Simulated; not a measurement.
# C2H9AlGe: single points with varied inputs

How do the results and run time of C2H9AlGe respond when the settings are drawn wide?

Computed with an electronic-structure code, Gaussian basis. Level: the settings change from run to run.

## 1. The molecule

The geometry comes from an earlier relaxation with PBE0-D4 in a triple-zeta def2 set; it is a stationary point, not always the lowest conformer.

SMILES `[CH3][Al]([CH3])[GeH3]`, 13 atoms, charge 0, spin multiplicity 1.

Atoms are counted from 1 here; the program's logs count them from 0.

Bond lengths: C1–Al2 1.955 Å, C1–H5 1.096 Å, C1–H6 1.096 Å, C1–H7 1.092 Å, Al2–C3 1.955 Å, Al2–Ge4 2.486 Å, C3–H8 1.096 Å, C3–H9 1.096 Å, C3–H10 1.092 Å, Ge4–H11 1.546 Å, Ge4–H12 1.543 Å, Ge4–H13 1.546 Å. Angles: Al2–C1–H5 110.6°, Al2–C1–H6 110.5°, Al2–C1–H7 113.5°, H5–C1–H6 106.2°, H5–C1–H7 107.9°, H6–C1–H7 107.8°, C1–Al2–C3 119.7°, C1–Al2–Ge4 120.8°, C3–Al2–Ge4 119.5°, Al2–C3–H8 110.5°, Al2–C3–H9 110.5°, Al2–C3–H10 113.7°, H8–C3–H9 106.2°, H8–C3–H10 107.8°, H9–C3–H10 107.8°, Al2–Ge4–H11 112.2°, Al2–Ge4–H12 114.4°, Al2–Ge4–H13 112.2° and more.

## 2. B3LYP/cc-pVTZ

This run has atoms shaken by 0.03 Å.

Contents of in.yaml:

```yaml
crystal:
  periodic: [false, false, false]
  atoms:
    - {symbol: C, position_ang: [-0.499594, 1.936276, -0.533465]}
    - {symbol: Al, position_ang: [0.148952, 0.160472, -0.012948]}
    - {symbol: C, position_ang: [1.623448, -0.027840, 1.213866]}
    - {symbol: Ge, position_ang: [-1.095720, -1.855306, -0.647314]}
    - {symbol: H, position_ang: [0.290078, 2.471600, -1.097537]}
    - {symbol: H, position_ang: [-0.723306, 2.654460, 0.319959]}
    - {symbol: H, position_ang: [-1.369812, 1.910516, -1.243293]}
    - {symbol: H, position_ang: [1.470768, 0.633249, 2.108205]}
    - {symbol: H, position_ang: [2.564229, 0.387739, 0.780388]}
    - {symbol: H, position_ang: [1.899735, -0.995559, 1.464994]}
    - {symbol: H, position_ang: [-1.650114, -2.708773, 0.474188]}
    - {symbol: H, position_ang: [-2.392298, -1.642653, -1.583459]}
    - {symbol: H, position_ang: [-0.222395, -2.863306, -1.461889]}
basis:
  gaussian: {orbitals: cc-pVTZ}
hamiltonian: {xc: {name: B3LYP}}
output: {forces: true}
```

Launch:

```
dft run in.yaml --threads 2 --pin off --events-out ev --progress --plain --max-ram 32768MiB --backend cpu
```

Output:

```text
Functional definition: B3LYP
  name "B3LYP"
  cite "Stephens, Devlin, Chabalowski & Frisch, J. Phys. Chem. 98, 11623 (1994) doi:10.1021/j100096a001"
  cite "Becke, Phys. Rev. A 38, 3098 (1988) doi:10.1103/PhysRevA.38.3098"
  cite "Lee, Yang & Parr, Phys. Rev. B 37, 785 (1988) doi:10.1103/PhysRevB.37.785"
  cite "Vosko, Wilk & Nusair, Can. J. Phys. 58, 1200 (1980) doi:10.1139/p80-159"
  parameter a0 = 0.2
  parameter ax = 0.72
  parameter ac = 0.81
  exchange = (1 - a0 - ax)*slater_x + ax*b88_x + a0*exact_x
  correlation = (1 - ac)*vwn_rpa_c + ac*lyp_c
1567 factors; their error is unknown
mean field evaluation 1: about -65326.9002 eV, gradient 7.8e1 eV
mean field evaluation 2: about -65317.2316 eV, gradient 9.0e1 eV
mean field evaluation 4: about -65340.2649 eV, gradient 3.2e0 eV
mean field evaluation 8: about -65340.2961 eV, gradient 5.6e-2 eV
mean field evaluation 16: about -65340.4633 eV, gradient 1.2e-4 eV
mean field -65340.46328767 eV, -2401.2177364652 hartree, gradient 2.3e-5 eV, S^2 0.000000; 0 other end points of the search recorded, 0 dependent functions left out
the calculation of the forces begins
reference -65340.46361901 eV, -2401.2177486415 hartree; 33, 33 occupied and 230, 230 virtual orbitals, 1567 factors
Total energy: -65340.46361901 eV, -2401.2177486415 hartree
Atom 0 at    -0.499594     1.936276    -0.533465 Å, force    -0.388204     1.174037    -0.306831 eV/Å
Atom 1 at     0.148952     0.160472    -0.012948 Å, force    -0.497093     0.349416     0.187159 eV/Å
Atom 2 at     1.623448    -0.027840     1.213866 Å, force     0.838038     2.670050    -0.152270 eV/Å
Atom 3 at    -1.095720    -1.855306    -0.647314 Å, force    -0.722588    -0.280852    -1.342999 eV/Å
Atom 4 at     0.290078     2.471600    -1.097537 Å, force    -0.128403    -0.229843     0.154049 eV/Å
Atom 5 at    -0.723306     2.654460     0.319959 Å, force     0.051869    -0.994340    -0.853386 eV/Å
Atom 6 at    -1.369812     1.910516    -1.243293 Å, force     0.579422     0.031889     0.814443 eV/Å
Atom 7 at     1.470768     0.633249     2.108205 Å, force    -0.002659    -0.791565    -0.473491 eV/Å
Atom 8 at     2.564229     0.387739     0.780388 Å, force    -0.522524    -0.030575    -0.006141 eV/Å
Atom 9 at     1.899735    -0.995559     1.464994 Å, force     0.187371    -1.862932     0.870670 eV/Å
Atom 10 at    -1.650114    -2.708773     0.474188 Å, force    -0.093240    -0.197485     0.529475 eV/Å
Atom 11 at    -2.392298    -1.642653    -1.583459 Å, force     0.767543     0.005396     0.484974 eV/Å
Atom 12 at    -0.222395    -2.863306    -1.461889 Å, force    -0.069530     0.156804     0.094348 eV/Å
Dipole moment:     0.261941     0.313065     0.095760 e Å
```

It took 21 s on 2 threads of AMD EPYC 7R13, shared host; peak memory 0.82 GiB.

Largest force 2.803 eV/Å, dipole 2.01 D.

## 3. PBEsol/aug-cc-pVTZ

Set apart from the defaults: charge -1, multiplicity 2, D4 dispersion, relativity set to none.

Contents of in.yaml:

```yaml
crystal:
  periodic: [false, false, false]
  atoms:
    - {symbol: C, position_ang: [-0.492438, 1.937831, -0.537439]}
    - {symbol: Al, position_ang: [0.090554, 0.167005, 0.050910]}
    - {symbol: C, position_ang: [1.646545, -0.001114, 1.222893]}
    - {symbol: Ge, position_ang: [-1.125013, -1.877989, -0.670724]}
    - {symbol: H, position_ang: [0.319427, 2.458580, -1.057536]}
    - {symbol: H, position_ang: [-0.752993, 2.561499, 0.325341]}
    - {symbol: H, position_ang: [-1.356675, 1.912641, -1.204384]}
    - {symbol: H, position_ang: [1.493912, 0.567402, 2.147186]}
    - {symbol: H, position_ang: [2.534938, 0.425560, 0.743626]}
    - {symbol: H, position_ang: [1.878370, -1.032072, 1.498521]}
    - {symbol: H, position_ang: [-1.662318, -2.691545, 0.528507]}
    - {symbol: H, position_ang: [-2.339904, -1.607968, -1.583524]}
    - {symbol: H, position_ang: [-0.213904, -2.854631, -1.448480]}
basis:
  gaussian: {orbitals: aug-cc-pVTZ}
total_charge: -1
magnetization: {spin_polarized: true, initial_magnetization: 1}
hamiltonian: {xc: {name: PBEsol}, dispersion: d4, pseudopotentials: {relativity: none}}
output: {forces: true}
```

Launch:

```
dft run in.yaml --threads 2 --pin off --events-out ev --progress --plain --max-ram 32768MiB --backend cuda --devices 0, --max-vram 18GiB
```

Output:

```text
Functional definition: PBEsol
  name "PBEsol"
  cite "Perdew et al., Phys. Rev. Lett. 100, 136406 (2008) doi:10.1103/PhysRevLett.100.136406"
  cite "Perdew, Burke & Ernzerhof, Phys. Rev. Lett. 77, 3865 (1996) doi:10.1103/PhysRevLett.77.3865"
  parent pbesol
  exchange = pbesol_x
  correlation = pbesol_c
1757 factors; their error is unknown
mean field evaluation 1: about -65243.7911 eV, gradient 5.6e1 eV
mean field evaluation 2: about -65177.1438 eV, gradient 9.7e1 eV
mean field evaluation 4: about -65258.1058 eV, gradient 7.5e0 eV
mean field evaluation 8: about -65258.5280 eV, gradient 2.9e-1 eV
mean field evaluation 16: about -65258.4918 eV, gradient 1.4e-3 eV
mean field evaluation 32: about -65258.4918 eV, gradient 3.6e-5 eV
mean field evaluation 64: about -65258.4672 eV, gradient 1.2e0 eV
mean field -65258.49175465 eV, -2398.2053381889 hartree, gradient 3.0e-6 eV, S^2 0.752770; 10 other end points of the search recorded, 0 dependent functions left out
the calculation of the forces begins
reference -65258.49185943 eV, -2398.2053420395 hartree; 34, 33 occupied and 374, 375 virtual orbitals, 1757 factors
Total energy: -65258.59046233 eV, -2398.2089656294 hartree
Atom 0 at    -0.492438     1.937831    -0.537439 Å, force     0.106901     0.352652     0.072400 eV/Å
Atom 1 at     0.090554     0.167005     0.050910 Å, force    -0.451025    -0.545706    -0.295191 eV/Å
Atom 2 at     1.646545    -0.001114     1.222893 Å, force     0.230015     0.196949     0.146367 eV/Å
Atom 3 at    -1.125013    -1.877989    -0.670724 Å, force     0.439628     0.714586     0.263397 eV/Å
Atom 4 at     0.319427     2.458580    -1.057536 Å, force     0.172907     0.135739    -0.191415 eV/Å
Atom 5 at    -0.752993     2.561499     0.325341 Å, force    -0.126910     0.167870     0.195662 eV/Å
Atom 6 at    -1.356675     1.912641    -1.204384 Å, force    -0.256111    -0.046985    -0.198816 eV/Å
Atom 7 at     1.493912     0.567402     2.147186 Å, force    -0.038093     0.090701     0.276885 eV/Å
Atom 8 at     2.534938     0.425560     0.743626 Å, force     0.257245     0.050090    -0.123878 eV/Å
Atom 9 at     1.878370    -1.032072     1.498521 Å, force     0.050030    -0.315942     0.071076 eV/Å
Atom 10 at    -1.662318    -2.691545     0.528507 Å, force    -0.170274    -0.356379     0.065923 eV/Å
Atom 11 at    -2.339904    -1.607968    -1.583524 Å, force    -0.195160    -0.068128    -0.138327 eV/Å
Atom 12 at    -0.213904    -2.854631    -1.448480 Å, force    -0.019153    -0.375448    -0.144082 eV/Å
Dipole moment:    -0.136474    -0.357136    -0.059377 e Å
```

It took 42 s on 1 × H100 (card shared with other runs) with 2 threads of AMD EPYC 7R13, shared host; peak host memory 0.99 GiB.

Largest force 0.879 eV/Å, ⟨S²⟩ 0.753.

## 4. wPBEh/def2-SVP

in.yaml: that of step 3 with these lines changed.

```diff
@@ -17,6 +17,4 @@
 basis:
-  gaussian: {orbitals: aug-cc-pVTZ}
-total_charge: -1
-magnetization: {spin_polarized: true, initial_magnetization: 1}
-hamiltonian: {xc: {name: PBEsol}, dispersion: d4, pseudopotentials: {relativity: none}}
+  gaussian: {orbitals: def2-SVP}
+hamiltonian: {xc: {name: wPBEh}}
 output: {forces: true}
```

Launch:

```
dft run in.yaml --threads 2 --pin off --events-out ev --progress --plain --max-ram 32768MiB --backend cpu
```

Output:

```text
Functional definition: wPBEh
  name "wPBEh"
  cite "Heyd, Scuseria & Ernzerhof, J. Chem. Phys. 118, 8207 (2003) doi:10.1063/1.1564060"
  cite "Krukau, Vydrov, Izmaylov & Scuseria, J. Chem. Phys. 125, 224106 (2006) doi:10.1063/1.2404663"
  cite "Heyd & Scuseria, J. Chem. Phys. 120, 7274 (2004) doi:10.1063/1.1668634"
  cite "Ernzerhof & Perdew, J. Chem. Phys. 109, 3313 (1998) doi:10.1063/1.476928"
  cite "Perdew, Burke & Ernzerhof, Phys. Rev. Lett. 77, 3865 (1996) doi:10.1103/PhysRevLett.77.3865"
  parent pbe
  parameter a = 0.25
  parameter omega = 0.11/bohr
  exchange = wpbe_x - a*pbe_x_sr(omega) + a*exact_x_sr(omega)
  correlation = pbe_c
1233 factors; integrals over basis functions are off by at most 1.4e-3 eV
111 factors; integrals over basis functions are off by at most 4.1e-7 eV
mean field evaluation 1: about -65302.5304 eV, gradient 6.5e1 eV
mean field evaluation 2: about -65296.0716 eV, gradient 7.6e1 eV
mean field evaluation 4: about -65312.7765 eV, gradient 2.4e0 eV
mean field evaluation 8: about -65312.9091 eV, gradient 8.3e-2 eV
mean field evaluation 16: about -65312.9091 eV, gradient 4.1e-5 eV
mean field -65312.90908107 eV, -2400.2051380495 hartree, gradient 4.1e-5 eV, S^2 0.000000; 0 other end points of the search recorded, 0 dependent functions left out
the calculation of the forces begins
reference -65312.90912491 eV, -2400.2051396607 hartree; 33, 33 occupied and 90, 90 virtual orbitals, 1233 factors
Total energy: -65312.90912491 eV, -2400.2051396607 hartree
Atom 0 at    -0.492438     1.937831    -0.537439 Å, force     0.060525    -0.213174     0.061640 eV/Å
Atom 1 at     0.090554     0.167005     0.050910 Å, force    -0.044226    -0.060823    -0.026848 eV/Å
Atom 2 at     1.646545    -0.001114     1.222893 Å, force    -0.185957     0.001891    -0.138741 eV/Å
Atom 3 at    -1.125013    -1.877989    -0.670724 Å, force     0.012728     0.026057     0.007453 eV/Å
Atom 4 at     0.319427     2.458580    -1.057536 Å, force     0.209146     0.143004    -0.132266 eV/Å
Atom 5 at    -0.752993     2.561499     0.325341 Å, force    -0.065277     0.168650     0.220603 eV/Å
Atom 6 at    -1.356675     1.912641    -1.204384 Å, force    -0.237245     0.005774    -0.184064 eV/Å
Atom 7 at     1.493912     0.567402     2.147186 Å, force    -0.031478     0.149865     0.242974 eV/Å
Atom 8 at     2.534938     0.425560     0.743626 Å, force     0.235530     0.113064    -0.117887 eV/Å
Atom 9 at     1.878370    -1.032072     1.498521 Å, force     0.073790    -0.277430     0.082708 eV/Å
Atom 10 at    -1.662318    -2.691545     0.528507 Å, force    -0.017373    -0.029544     0.037256 eV/Å
Atom 11 at    -2.339904    -1.607968    -1.583524 Å, force    -0.038316     0.006962    -0.028613 eV/Å
Atom 12 at    -0.213904    -2.854631    -1.448480 Å, force     0.028153    -0.034295    -0.024215 eV/Å
Dipole moment:     0.169513     0.289220     0.100330 e Å
```

It took 7.5 s on 2 threads of AMD EPYC 7R13, shared host.

Largest force 0.300 eV/Å, dipole 1.68 D.

## 5. wB97X-V/aug-cc-pVDZ

Set apart from the defaults: finite nuclei.

in.yaml: that of step 4 with these lines changed.

```diff
@@ -17,4 +17,4 @@
 basis:
-  gaussian: {orbitals: def2-SVP}
-hamiltonian: {xc: {name: wPBEh}}
+  gaussian: {orbitals: aug-cc-pVDZ, nuclear_model: gaussian}
+hamiltonian: {xc: {name: wB97X-V}}
 output: {forces: true}
```

Launched as before.

Output:

```text
Functional definition: wB97X-V
  name "wB97X-V"
  cite "Mardirossian & Head-Gordon, Phys. Chem. Chem. Phys. 16, 9904 (2014) doi:10.1039/C3CP54374A"
  cite "Becke, J. Chem. Phys. 107, 8554 (1997) doi:10.1063/1.475007"
  cite "Vydrov & Van Voorhis, J. Chem. Phys. 133, 244103 (2010) doi:10.1063/1.3521275"
  parameter omega = 0.3/bohr
  parameter cx = 0.167
  parameter cx1 = 0.603
  parameter cx2 = 1.194
  parameter css0 = 0.556
  parameter css1 = -0.257
  parameter cos0 = 1.219
  parameter cos1 = -1.850
  parameter b = 6.0
  parameter c = 0.01
  exchange = spin_sum(e_x_unif_sr(omega)*poly(b97_u_x, 1 - cx, cx1, cx2)) + cx*exact_x_sr(omega) + exact_x_lr(omega)
  correlation = spin_sum(e_c_pw_same_spin*poly(b97_u_same, css0, css1))
      + integral(e_c_pw_opposite_spin*poly(b97_u_opposite, cos0, cos1)) + vv10(b, c)
1910 factors; integrals over basis functions are off by at most 1.0e-3 eV
820 factors; integrals over basis functions are off by at most 5.8e-6 eV
mean field evaluation 1: about -65321.3467 eV, gradient 5.4e1 eV
mean field evaluation 2: about -65324.6855 eV, gradient 3.8e1 eV
mean field evaluation 4: about -65328.4506 eV, gradient 4.9e-1 eV
mean field evaluation 8: about -65328.4620 eV, gradient 2.8e-2 eV
mean field evaluation 16: about -65328.4620 eV, gradient 4.3e-5 eV
mean field -65328.46197070 eV, -2400.7766962014 hartree, gradient 4.3e-5 eV, S^2 0.000000; 0 other end points of the search recorded, 0 dependent functions left out
the calculation of the forces begins
reference -65328.46196594 eV, -2400.7766960262 hartree; 33, 33 occupied and 157, 157 virtual orbitals, 1910 factors
Total energy: -65328.46196594 eV, -2400.7766960262 hartree
Atom 0 at    -0.492438     1.937831    -0.537439 Å, force     0.017029    -0.116791     0.019890 eV/Å
Atom 1 at     0.090554     0.167005     0.050910 Å, force    -0.116493    -0.179392    -0.070280 eV/Å
Atom 2 at     1.646545    -0.001114     1.222893 Å, force    -0.099680    -0.019171    -0.072478 eV/Å
Atom 3 at    -1.125013    -1.877989    -0.670724 Å, force    -0.016385    -0.036612    -0.008878 eV/Å
Atom 4 at     0.319427     2.458580    -1.057536 Å, force     0.193367     0.146087    -0.125624 eV/Å
Atom 5 at    -0.752993     2.561499     0.325341 Å, force    -0.062410     0.170262     0.204223 eV/Å
Atom 6 at    -1.356675     1.912641    -1.204384 Å, force    -0.218061     0.011246    -0.169604 eV/Å
Atom 7 at     1.493912     0.567402     2.147186 Å, force    -0.018264     0.141151     0.235402 eV/Å
Atom 8 at     2.534938     0.425560     0.743626 Å, force     0.231287     0.107048    -0.102185 eV/Å
Atom 9 at     1.878370    -1.032072     1.498521 Å, force     0.072260    -0.253893     0.079279 eV/Å
Atom 10 at    -1.662318    -2.691545     0.528507 Å, force     0.005542     0.007989     0.006733 eV/Å
Atom 11 at    -2.339904    -1.607968    -1.583524 Å, force     0.002778     0.014197     0.000911 eV/Å
Atom 12 at    -0.213904    -2.854631    -1.448480 Å, force     0.009029     0.007876     0.002610 eV/Å
Dipole moment:     0.152137     0.267940     0.089226 e Å
```

It took 32 s on 2 threads of AMD EPYC 7R13, shared host; peak memory 0.93 GiB.

Largest force 0.276 eV/Å, dipole 1.54 D.

## 6. B97/def2-SVPD

Set apart from the defaults: relativity set to scalar.

in.yaml: that of step 5 with these lines changed.

```diff
@@ -17,4 +17,4 @@
 basis:
-  gaussian: {orbitals: aug-cc-pVDZ, nuclear_model: gaussian}
-hamiltonian: {xc: {name: wB97X-V}}
+  gaussian: {orbitals: def2-SVPD}
+hamiltonian: {xc: {name: B97}, pseudopotentials: {relativity: scalar}}
 output: {forces: true}
```

Launched as before.

Output:

```text
Functional definition: B97
  name "B97"
  cite "Becke, J. Chem. Phys. 107, 8554 (1997) doi:10.1063/1.475007"
  parameter cx = 0.1943
  parameter cx0 = 0.8094
  parameter cx1 = 0.5073
  parameter cx2 = 0.7481
  parameter css0 = 0.1737
  parameter css1 = 2.3487
  parameter css2 = -2.4868
  parameter cos0 = 0.9454
  parameter cos1 = 0.7471
  parameter cos2 = -4.5961
  exchange = spin_sum(e_x_unif_s*poly(b97_u_x, cx0, cx1, cx2)) + cx*exact_x
  correlation = spin_sum(e_c_pw_same_spin*poly(b97_u_same, css0, css1, css2))
      + integral(e_c_pw_opposite_spin*poly(b97_u_opposite, cos0, cos1, cos2))
1690 factors; integrals over basis functions are off by at most 1.2e-3 eV
mean field evaluation 1: about -65788.7615 eV, gradient 6.6e1 eV
mean field evaluation 2: about -65782.2127 eV, gradient 7.7e1 eV
mean field evaluation 4: about -65799.1235 eV, gradient 2.5e0 eV
mean field evaluation 8: about -65799.1652 eV, gradient 7.3e-2 eV
mean field evaluation 16: about -65799.1652 eV, gradient 8.9e-6 eV
mean field -65799.16523254 eV, -2418.0747220198 hartree, gradient 8.9e-6 eV, S^2 0.000000; 0 other end points of the search recorded, 0 dependent functions left out
the calculation of the forces begins
reference -65799.16527266 eV, -2418.0747234940 hartree; 33, 33 occupied and 141, 141 virtual orbitals, 1690 factors
Total energy: -65799.16527266 eV, -2418.0747234940 hartree
Relativity: scalar
Atom 0 at    -0.492438     1.937831    -0.537439 Å, force     0.029485    -0.205321     0.038499 eV/Å
Atom 1 at     0.090554     0.167005     0.050910 Å, force    -0.079684    -0.123394    -0.047869 eV/Å
Atom 2 at     1.646545    -0.001114     1.222893 Å, force    -0.169816    -0.030813    -0.124406 eV/Å
Atom 3 at    -1.125013    -1.877989    -0.670724 Å, force    -0.007553    -0.000211    -0.005193 eV/Å
Atom 4 at     0.319427     2.458580    -1.057536 Å, force     0.228233     0.178448    -0.154370 eV/Å
Atom 5 at    -0.752993     2.561499     0.325341 Å, force    -0.078571     0.207296     0.240716 eV/Å
Atom 6 at    -1.356675     1.912641    -1.204384 Å, force    -0.261878     0.031611    -0.205364 eV/Å
Atom 7 at     1.493912     0.567402     2.147186 Å, force    -0.019196     0.165887     0.284163 eV/Å
Atom 8 at     2.534938     0.425560     0.743626 Å, force     0.279585     0.124838    -0.119471 eV/Å
Atom 9 at     1.878370    -1.032072     1.498521 Å, force     0.100202    -0.298157     0.104605 eV/Å
Atom 10 at    -1.662318    -2.691545     0.528507 Å, force    -0.005392    -0.015137    -0.013065 eV/Å
Atom 11 at    -2.339904    -1.607968    -1.583524 Å, force    -0.000576    -0.021317     0.001353 eV/Å
Atom 12 at    -0.213904    -2.854631    -1.448480 Å, force    -0.014839    -0.013730     0.000401 eV/Å
Dipole moment:     0.162606     0.284277     0.095569 e Å
```

It took 18 s on 2 threads of AMD EPYC 7R13, shared host.

Largest force 0.334 eV/Å, dipole 1.64 D.

(Part 1 of 2 ends here.)
